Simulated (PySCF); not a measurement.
# GeH3O2F (SMILES [OH][GeH]([OH])[F]) at CAM-B3LYP/def2-SVP

Aim: the vertical singlet–triplet gap of GeH3O2F at CAM-B3LYP/def2-SVP, from 2 runs. The job is set up through a Python script.

The results are computed with PySCF 2.14.0.

## 1. Starting point

GeH3O2F has 7 atoms, charge 0, and is taken as a singlet. As SMILES, `[OH][GeH]([OH])[F]`. Geometry: relaxed at PBE0-D4/def2-TZVP. This is one conformer, not always the lowest.

Bond lengths: O1–Ge2 1.758 Å, Ge2–O3 1.748 Å, Ge2–F4 1.736 Å, O1–H5 0.961 Å, Ge2–H6 1.522 Å, O3–H7 0.961 Å. Angles: O1–Ge2–O3 108.4°, O1–Ge2–F4 104.7°, O3–Ge2–F4 110.1°, O1–Ge2–H6 116.0°, O3–Ge2–H6 108.9°, F4–Ge2–H6 108.5°, Ge2–O1–H5 112.4°, Ge2–O3–H7 112.8°.

## 2. A single-point energy at CAM-B3LYP/def2-SVP

input.py reads:

```python
from pyscf import gto, dft

mol = gto.M(
    atom='''
O       -0.352900       1.140300      -0.859300
Ge      -0.107500      -0.026800       0.432400
O        1.518200      -0.656000       0.307600
F       -1.260300      -1.284500       0.113200
H       -1.209200       1.041800      -1.283900
H       -0.331400       0.485800       1.847500
H        1.804400      -0.768700      -0.603100
''',
    verbose=4,
    spin=0,
    max_memory=1860,
    basis='def2-svp',
)

mf = dft.RKS(mol)
mf.xc = 'cam-b3lyp'
mf.conv_tol = 1e-10
mf.grids.level = 7
mf.kernel()
if not mf.converged:
    mf = mf.newton().run(mf.mo_coeff, mf.mo_occ)

e_final = mf.e_tot
print(f'total energy: {e_final:.8f} hartree')
```

Command:

```console
$ OMP_NUM_THREADS=1 python input.py
```

What it wrote:

```text
PySCF version 2.14.0

[INPUT] num. atoms = 7
[INPUT] num. electrons = 60
[INPUT] charge = 0
[INPUT] spin (= nelec alpha-beta = 2S) = 0
[INPUT] symmetry False subgroup None
[INPUT] Mole.unit = angstrom
[INPUT] Symbol           X                Y                Z      unit          X                Y                Z       unit  Magmom
[INPUT]  1 O     -0.352900000000   1.140300000000  -0.859300000000 AA   -0.666884349359   2.154854699842  -1.623841658839 Bohr   0.0
[INPUT]  2 Ge    -0.107500000000  -0.026800000000   0.432400000000 AA   -0.203145558391  -0.050644660138   0.817117576262 Bohr   0.0
[INPUT]  3 O      1.518200000000  -0.656000000000   0.307600000000 AA    2.868982202315  -1.239660337715   0.581279755916 Bohr   0.0
[INPUT]  4 F     -1.260300000000  -1.284500000000   0.113200000000 AA   -2.381621834789  -2.427353207004   0.213916997301 Bohr   0.0
[INPUT]  5 H     -1.209200000000   1.041800000000  -1.283900000000 AA   -2.285056829824   1.968716676572  -2.426219371329 Bohr   0.0
[INPUT]  6 H     -0.331400000000   0.485800000000   1.847500000000 AA   -0.626255237681   0.918028951314   3.491269015134 Bohr   0.0
[INPUT]  7 H      1.804400000000  -0.768700000000  -0.603100000000 AA    3.409821819165  -1.452632471953  -1.139693825725 Bohr   0.0

nuclear repulsion = 327.327915220427
number of shells = 39
number of NR pGTOs = 167
number of NR cGTOs = 89
basis = def2-svp
ecp = {}

******** <class 'pyscf.dft.rks.RKS'> ********
method = RKS
initial guess = minao
damping factor = 0
level_shift factor = 0
DIIS = <class 'pyscf.scf.diis.CDIIS'>
diis_start_cycle = 1
diis_space = 8
diis_damp = 0
SCF conv_tol = 1e-10
SCF conv_tol_grad = None
SCF max_cycles = 50
direct_scf = True
direct_scf_tol = 1e-13
XC library pyscf.dft.libxc version 7.0.0
    S. Lehtola, C. Steigemann, M. J.T. Oliveira, and M. A.L. Marques.,  SoftwareX 7, 1–5 (2018)
XC functionals = cam-b3lyp
    T. Yanai, D. P. Tew, and N. C. Handy.,  Chem. Phys. Lett. 393, 51 (2004)
radial grids:
    Treutler-Ahlrichs [JCP 102, 346 (1995); DOI:10.1063/1.469408] (M4) radial grids

becke partition: Becke, JCP 88, 2547 (1988); DOI:10.1063/1.454033
pruning grids: <function nwchem_prune>
grids dens level: 7
symmetrized grids: False
atomic radii adjust function: <function treutler_atomic_radii_adjust>
small_rho_cutoff = 0
Set gradient conv threshold to 1e-05
Initial guess from minao.
tot grids = 499824
init E= -2328.28095646228
  HOMO = -0.413333551258012  LUMO = -0.0319311915101852  gap/eV = 10.37849
cycle= 1 E= -2328.53687881658  delta_E= -0.256  |g|= 1.16  |ddm|= 2.68
  HOMO = -0.257156978170307  LUMO = 0.0670686144169617  gap/eV = 8.82263
cycle= 2 E= -2328.38554456419  delta_E= 0.151  |g|= 1.53  |ddm|= 1.84
  HOMO = -0.394412544476036  LUMO = 0.0474213021846581  gap/eV = 12.02291
cycle= 3 E= -2328.77300492758  delta_E= -0.387  |g|= 0.0365  |ddm|= 1.05
  HOMO = -0.389180882272838  LUMO = 0.053951065603862  gap/eV = 12.05823
cycle= 4 E= -2328.77325191428  delta_E= -0.000247  |g|= 0.0156  |ddm|= 0.0393
  HOMO = -0.390094742199264  LUMO = 0.0539146820221483  gap/eV = 12.08211
cycle= 5 E= -2328.77328284326  delta_E= -3.09e-05  |g|= 0.00987  |ddm|= 0.0165
  HOMO = -0.389979056759135  LUMO = 0.0540027215695544  gap/eV = 12.08136
cycle= 6 E= -2328.77329987182  delta_E= -1.7e-05  |g|= 0.000882  |ddm|= 0.00718
  HOMO = -0.389987842459071  LUMO = 0.0539936417495435  gap/eV = 12.08135
cycle= 7 E= -2328.77330011481  delta_E= -2.43e-07  |g|= 0.000222  |ddm|= 0.00137
  HOMO = -0.390012917556309  LUMO = 0.0539855781233278  gap/eV = 12.08181
cycle= 8 E= -2328.77330012254  delta_E= -7.73e-09  |g|= 9.08e-05  |ddm|= 0.000221
  HOMO = -0.390000458120079  LUMO = 0.0539887155748802  gap/eV = 12.08156
cycle= 9 E= -2328.77330012407  delta_E= -1.52e-09  |g|= 2.82e-05  |ddm|= 9.1e-05
  HOMO = -0.390003617405875  LUMO = 0.0539886121846469  gap/eV = 12.08164
cycle= 10 E= -2328.77330012424  delta_E= -1.7e-10  |g|= 1.2e-05  |ddm|= 3e-05
  HOMO = -0.390002860931864  LUMO = 0.0539886508695053  gap/eV = 12.08162
cycle= 11 E= -2328.77330012427  delta_E= -3.09e-11  |g|= 1.29e-06  |ddm|= 1.15e-05
  HOMO = -0.390002939900356  LUMO = 0.0539887725887476  gap/eV = 12.08163
Extra cycle  E= -2328.77330012425  delta_E= 1.46e-11  |g|= 1.3e-06  |ddm|= 2.49e-06
converged SCF energy = -2328.77330012425
total energy: -2328.77330012 hartree
```

Wall time 41 s (1 thread of Arm Neoverse V2, shared host); peak memory 0.48 GiB.

## 3. The triplet, same level

input.xyz reads:

```xyz
7

O     -0.352900     1.140300    -0.859300
Ge    -0.107500    -0.026800     0.432400
O      1.518200    -0.656000     0.307600
F     -1.260300    -1.284500     0.113200
H     -1.209200     1.041800    -1.283900
H     -0.331400     0.485800     1.847500
H      1.804400    -0.768700    -0.603100
```

input.py reads:

```python
from pyscf import gto, dft

mol = gto.Mole()
mol.atom = 'input.xyz'
mol.spin = 2
mol.max_memory = 1860
mol.basis = 'def2-svp'
mol.verbose = 3
mol.build()

mf = dft.UKS(mol)
mf.xc = 'cam-b3lyp'
mf.conv_tol = 1e-10
mf.grids.level = 7
mf.kernel()
if not mf.converged:
    mf = mf.newton().run(mf.mo_coeff, mf.mo_occ)

e_final = mf.e_tot
print('E(%s) = %.9f' % ('CAM-B3LYP', e_final))
```

Command:

```console
$ OMP_NUM_THREADS=1 python input.py
```

What it wrote:

```text
WARN: HOMO -0.0319311915101559 >= LUMO -0.413333551258028

WARN: HOMO -0.0959730072916134 >= LUMO -0.203776187603032

WARN: HOMO -0.109610234214373 >= LUMO -0.266312805660275

WARN: HOMO -0.111558311976801 >= LUMO -0.250005414026595

WARN: HOMO -0.111875097472653 >= LUMO -0.239031949331855

WARN: HOMO -0.112286780691556 >= LUMO -0.238688381157827

WARN: HOMO -0.112893686127154 >= LUMO -0.234705334560267

WARN: HOMO -0.114071624768902 >= LUMO -0.23380698930856

WARN: HOMO -0.116299911686585 >= LUMO -0.232497443733961

WARN: HOMO -0.122419723640495 >= LUMO -0.228057385115732

WARN: HOMO -0.119585465463067 >= LUMO -0.233411338306589

WARN: HOMO -0.126558959370592 >= LUMO -0.227098784046174

WARN: HOMO -0.122505848069314 >= LUMO -0.230899267880168

WARN: HOMO -0.123803322790792 >= LUMO -0.230701803811531

WARN: HOMO -0.124811276028076 >= LUMO -0.229734046344208

WARN: HOMO -0.124153250661124 >= LUMO -0.230423719010068

WARN: HOMO -0.124869061529739 >= LUMO -0.229848063715808

WARN: HOMO -0.124434047480904 >= LUMO -0.230230436737007

WARN: HOMO -0.124417532952721 >= LUMO -0.230217056949603

WARN: HOMO -0.124381428588383 >= LUMO -0.230219714674437

WARN: HOMO -0.124388485993352 >= LUMO -0.230211277684093

WARN: HOMO -0.124395963254305 >= LUMO -0.230221777058706

WARN: HOMO -0.124390869317315 >= LUMO -0.230222054043032

WARN: HOMO -0.124396713870732 >= LUMO -0.230224391045651

WARN: HOMO -0.12439695715689 >= LUMO -0.230226690854936

WARN: HOMO -0.124395304982716 >= LUMO -0.230224941430799

WARN: HOMO -0.124395603717864 >= LUMO -0.230226783904829

WARN: HOMO -0.124394768613049 >= LUMO -0.230226670084036

WARN: HOMO -0.124394288823768 >= LUMO -0.230226595849871

WARN: HOMO -0.124394269509646 >= LUMO -0.230226614353418

converged SCF energy = -2328.49381616214  <S^2> = 2.0084639  2S+1 = 3.0056373
E(CAM-B3LYP) = -2328.493816162
```

It took 2.9 min on 1 thread of Arm Neoverse V2, shared host; peak memory 0.5 GiB.

## 4. What came out

Level: CAM-B3LYP/def2-SVP.

| quantity | value |
| --- | --- |
| singlet: total energy | -2328.77330 Eh |
| singlet: dipole moment | 1.22 D |
| singlet: HOMO energy | -10.61 eV |
| singlet: LUMO energy | 1.47 eV |
| singlet: HOMO–LUMO gap | 12.08 eV |
| triplet: total energy | -2328.49382 Eh |
| triplet: dipole moment | 2.01 D |
| triplet: HOMO energy (highest over α and β) | -3.38 eV |
| triplet: ⟨S²⟩ | 2.008 |
| vertical energy of the triplet above the singlet | 7.605 eV |

At this shape the triplet lies 7.61 eV (175 kcal/mol) above the singlet. Mulliken charges (singlet) run from -0.43 on O1 to +0.93 on Ge2; they depend strongly on the basis.
